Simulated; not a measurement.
# Mo2N: convergence and cost, part 2 of 2

Aim, for Mo2N: test the k-point mesh on the displaced cell.

DFT r2SCAN, scalar-relativistic, plane waves, PAW.

## Step 6: K-point mesh on the displaced cell: 8×8×8

input.yaml reads:

```yaml
crystal:
  lattice:
    - [1.3646302986, 0.7998158653, 4.9802446412]
    - [-1.4901474663, 0.8394878419, 5.0098006946]
    - [-0.0284016443, -1.7129352303, 5.0072673963]
  atoms:
    - { symbol: Mo, position: [0.2139460543, 0.2660286639, 0.253823713] }
    - { symbol: Mo, position: [0.7550534398, 0.7526915201, 0.7637916726] }
    - { symbol: "N", position: [-0.00125769, 0.0014925611, -0.0127140482] }
basis:
  ecutwfc: 500
kpoints:
  mp_grid: { grid: [8, 8, 8] }
hamiltonian:
  xc: r2scan
scf:
  occupations: { method: gaussian, width: 0.1 }
output:
  forces: true
  stress: true
  eigenvalues: true
```

Run with:

```bash
dft run input.yaml --threads 1 --pin off --max-ram 2560MiB --backend cpu --events-out ev --progress --plain --runs-dir out
```

Standard output:

```text
Warning: RAYON_NUM_THREADS=1 ignored (pool sized by the plan → 1); use --threads N
basis.fft_grid_basis auto: the FFT boxes are laid along the combinations [[1, -1, 0], [1, 0, -1], [1, 0, 0]] of the cell's own vectors, 2.855, 2.873 and 5.225 Å long. The dense box has 24×24×40 points. Along the cell's own vectors, as sized, it would have 40×40×40, 2.78 times as many. basis.fft_grid_basis: typed keeps the cell's own vectors: state it where this run's energies or levels are differenced outside the engine with another run's, or held beside a run that keeps those vectors.
Engine: dft, x86_64-unknown-linux-gnu
Pseudopotentials: kind: paw
Pseudopotential: Mo, paw, valence charge 14, recommended cutoff 500 eV (meta_gga), Mo.paw
Pseudopotential: N, paw, valence charge 5, recommended cutoff 500 eV (meta_gga), N.paw
Functional definition: r2SCAN
  parameter k0 = 0.174
  parameter k1 = 0.065
  parameter a1 = 4.9479
  exchange = r2scan_x(k0 = k0, k1 = k1, a1 = a1)
  correlation = r2scan_c
Crystal: 3 atoms, lattice volume = 36.132 Å³
Basis set: ecut = 500 eV, 915 PW (Γ), FFT grids on a1−a2, a1−a3, a1, exchange–correlation on 96×96×160 points (64 copies of the dense FFT grid, shifted against one another)
Bands: 21, of which v1, the nominal top of the filled ones, is band 17 counted from 1 (16 counted from 0)
Symmetry: 1 space group operations
Space group: P1 (ITA 1), of the structure as read, at distance tolerance 3.3e-5 Å
k-points: 260 of 512 (time reversal used)
Non-local potential: Mo, projectors of the file, l = 0: 3, l = 1: 2, l = 2: 2, l = 3: 1
Non-local potential: N, projectors of the file, l = 0: 2, l = 1: 2, l = 2: 1
PAW form: soft (Blöchl's): semilocal exchange-correlation on the pseudo side does not see the compensation charge
PAW frozen core: Mo, regenerated for the run's functional (the file was generated under x = pbe(κ = 0.804, μ = 0.2195149727645171), c = pbe(β = 0.06672455060314922))
PAW frozen core: N, regenerated for the run's functional (the file was generated under x = pbe(κ = 0.804, μ = 0.2195149727645171), c = pbe(β = 0.06672455060314922))
PAW one-centre angular grid: Mo, 590 points (default); XC on 160 Gauss nodes
PAW one-centre angular grid: N, 302 points (default); XC on 160 Gauss nodes
Initial density: superposition of atomic densities (neutral atoms: chi_scale 0, normalization atom), corrected by the library's trained network
Initial wavefunctions: pseudopotential atomic-orbital guess
Functional: x = r2scan, c = r2scan; τ floored in thin density (d = 2e-4 eV/Å³)
SCF iter   1: F=—  HF=-10320.772156 eV  |F-HF|=—  |Δ(HF+E_count)|=         —  Δρ=1.39e-2  dr2=5.23e-2  dr2_τ=1.28e-1  ethr=1.77e-3  ⟨swp⟩=5.3  Hψ=24223  notcnv=0
preconditioner: auto → Kerker (q_TF=auto, 2.687 Å⁻¹)  [metal: Δε(μ)=0.025 eV  Ē_g=7.764 eV  σ=0.100 eV  W_gap=0.14  n_scr=16 (ndim 8)  ℏωp=25.5 eV  f_vac=0.000  D(μ)=1.40/eV (n_scr^D=14)]
SCF iter   2: F=—  HF=-10320.838435 eV  |F-HF|=—  |Δ(HF+E_count)|=   6.63e-2  Δρ=8.51e-3  dr2=1.62e-2  dr2_τ=1.51e-3  ethr=1.59e-4  ⟨swp⟩=2.0  Hψ=10703  notcnv=0  defer=64
SCF iter   3: F=—  HF=-10320.842115 eV  |F-HF|=—  |Δ(HF+E_count)|=   3.68e-3  Δρ=3.57e-3  dr2=6.16e-3  dr2_τ=7.17e-4  ethr=4.91e-5  ⟨swp⟩=2.4  Hψ=7923  notcnv=0  defer=64
SCF iter   4: F=—  HF=-10320.842606 eV  |F-HF|=—  |Δ(HF+E_count)|=   4.91e-4  Δρ=9.08e-4  dr2=6.44e-4  dr2_τ=3.49e-5  ethr=1.87e-5  ⟨swp⟩=2.4  Hψ=7223  notcnv=0  defer=64
SCF iter   5: F=—  HF=-10320.842606 eV  |F-HF|=—  |Δ(HF+E_count)|=   2.84e-8  Δρ=7.87e-4  dr2=4.03e-4  dr2_τ=5.94e-5  ethr=1.95e-6  ⟨swp⟩=2.0  Hψ=7498  notcnv=0  defer=64
SCF iter   6: F=—  HF=-10320.842566 eV  |F-HF|=—  |Δ(HF+E_count)|=   3.95e-5  Δρ=1.74e-4  dr2=1.23e-5  dr2_τ=3.41e-7  ethr=1.22e-6  ⟨swp⟩=2.3  Hψ=7001  notcnv=0  defer=64
SCF iter   7: F=—  HF=-10320.842568 eV  |F-HF|=—  |Δ(HF+E_count)|=   1.45e-6  Δρ=5.19e-5  dr2=8.19e-7  dr2_τ=5.66e-8  ethr=3.72e-8  ⟨swp⟩=2.0  Hψ=7645  notcnv=0  defer=70
SCF iter   8: F=-10320.842568 eV  HF=-10320.842568 eV  |F-HF|=2.58e-9  |Δ(HF+E_count)|=   3.59e-7  Δρ=7.98e-6  dr2=2.13e-8  dr2_τ=1.97e-9  ethr=3.03e-10  ⟨swp⟩=4.2  Hψ=23657  notcnv=0
SCF 1 converged in 8 iterations: F = -10320.842568 eV  dr2 = 2.13e-8
SCF converged after 8 iterations
Free energy (F): -10320.842568 eV
Harris-Foulkes:  -10320.842568 eV  (|F-HF|=2.58e-9)
Internal energy: -10320.835775 eV  (E = F + TS)
E sigma→0 (E₀):  -10320.839172 eV
Entropy (-TS):   -0.006794 eV (-2.265 meV/atom)
Fermi energy:    20.669977 eV
--- Per-component energies (eV) ---
  E_band       = -108.550032
  E_kinetic    = 1013.230044
  E_local      = -1686.823638  (includes V_loc(G=0)·N_el)
  E_nonlocal   = 329.277368
  E_hartree    = 551.254383
  E_xc         = -417.187454
  E_vxc        = -597.267306  (∫ρ·V_xc dr)
  E_paw        = -6562.882917  (= ΣΔE_a)
  E_vpaw       = -307.931788  (= ΣTr[D̂ρ^β])
  E_aug_tail   = 0.000024  (compensation charges beyond the density's cutoff)
  E_vtau       = 38.457682  (kinetic-family band-sum trace: ∫τ·v_τ [+ j·A + Jᵃ·Aᵃ] dr)
  E_ewald      = -3547.231614
  E_core_change = -0.471972  (= ΣΔE_core)
  E_smearing   = -0.006794  (= −TS)
  E_closure    = 0.000000  (closes the sum)
  Σ components = -10320.842568   (vs F -10320.842568, Δ=0.00e0)
--- Forces (eV/Å), atoms counted from 1 ---
  atom   1  Mo     0.04652300    -0.02542591    -1.22492585
  atom   2  Mo     0.08634012     0.18676786    -0.10264625
  atom   3  N     -0.13285568    -0.16133470     1.32757721
  max |Σ_I F_I| component: 7.44e-6 eV/Å
--- Stress (GPa, compression-positive) ---
        1.557596       1.985157       1.045455
        1.985157      -3.287481       0.882293
        1.045456       0.882294      -0.650955
  P = ⅓ Tr σ = -0.7936 GPa (-7.936 kbar)
--- Band table (eV; the first three rows and the last of 260) ---
  k-point 0: bands = ["-42.8593", "-42.7083", "-16.7121", "-15.7577", "-15.7218", "-15.6619", "-15.6307", "-15.5782", "2.7951", "12.5668", "14.9887", "15.3653", "16.3148", "18.6588", "18.8812", "19.4047", "20.3145", "20.7507", "21.4738", "21.5928", "21.9610"]
  k-point 1: bands = ["-42.8362", "-42.6956", "-16.6522", "-15.8934", "-15.7718", "-15.7172", "-15.7024", "-15.6128", "2.9401", "12.8791", "14.3534", "15.3393", "16.8268", "18.4932", "18.8604", "19.2209", "19.6873", "20.8774", "21.3646", "22.0046", "22.6586"]
  k-point 2: bands = ["-42.7782", "-42.6665", "-16.4936", "-16.1986", "-16.1076", "-15.7820", "-15.7591", "-15.6820", "3.2509", "13.2686", "13.6459", "15.3371", "16.8397", "17.7628", "18.7055", "19.0130", "20.3042", "21.3213", "21.7907", "22.2166", "23.9376"]
  k-point 259: bands = ["-42.8245", "-42.7440", "-16.3505", "-16.1115", "-15.7408", "-15.6500", "-15.6452", "-15.5948", "2.9830", "12.2126", "15.1821", "15.5539", "16.3963", "18.3538", "18.8211", "19.5854", "20.0621", "20.3869", "21.1867", "21.7511", "21.9323"]
```

Run time: 25 s. Hardware: 1 thread of Intel Xeon Platinum 8488C (Sapphire Rapids), shared host; peak memory 0.66 GiB.

Result: -3440.2797 eV/atom at zero smearing, pressure -0.79 GPa, largest force 1.344 eV/Å and no gap on the mesh.

## Step 7: The sweep of the k-point mesh on the displaced cell side by side

ΔE: energy per atom at zero smearing, less that of the run at 12×12×12. Pressure is positive in compression.

| mesh | ΔE (meV/atom) | pressure (GPa) | largest change of a force component (eV/Å) | irreducible points | SCF cycles | CPU time |
| --- | --- | --- | --- | --- | --- | --- |
| 1×1×1 | 1714 | 61.75 | 11.433 | 1 | 12 | 2.9 s |
| 4×4×4 | 61.6 | 0.59 | 0.450 | 36 | 8 | 4.9 s |
| 6×6×6 | -7.22 | -0.97 | 0.109 | 112 | 8 | 12 s |
| 8×8×8 | 0.14 | -0.79 | 0.027 | 260 | 8 | 26 s |
| 12×12×12 | 0.00 | -0.86 | 0.000 | 868 | 8 | 80 s |

CPU times come from a shared host, so they are rough.

## Step 8: What came out

The summary covers parts 1 to 2.

| quantity | value |
| --- | --- |
| k-point mesh on the displaced cell: within 10 and 1 meV/atom of 12×12×12 from | 6×6×6; 8×8×8 |

**Reading.** For the k-point mesh on the displaced cell, the energy stays within 1 meV/atom of the reference from 8×8×8 on, at about 0.32 of the reference's time. That is measured against the best run here, which may itself be short of the limit. The error changes sign along the series, since a k mesh isn't variational, and a metal needs dense meshes to resolve its Fermi surface. Forces come within 0.01 eV/Å only at the reference itself. The final runs have no spin polarisation, so a magnetic state may lie lower.
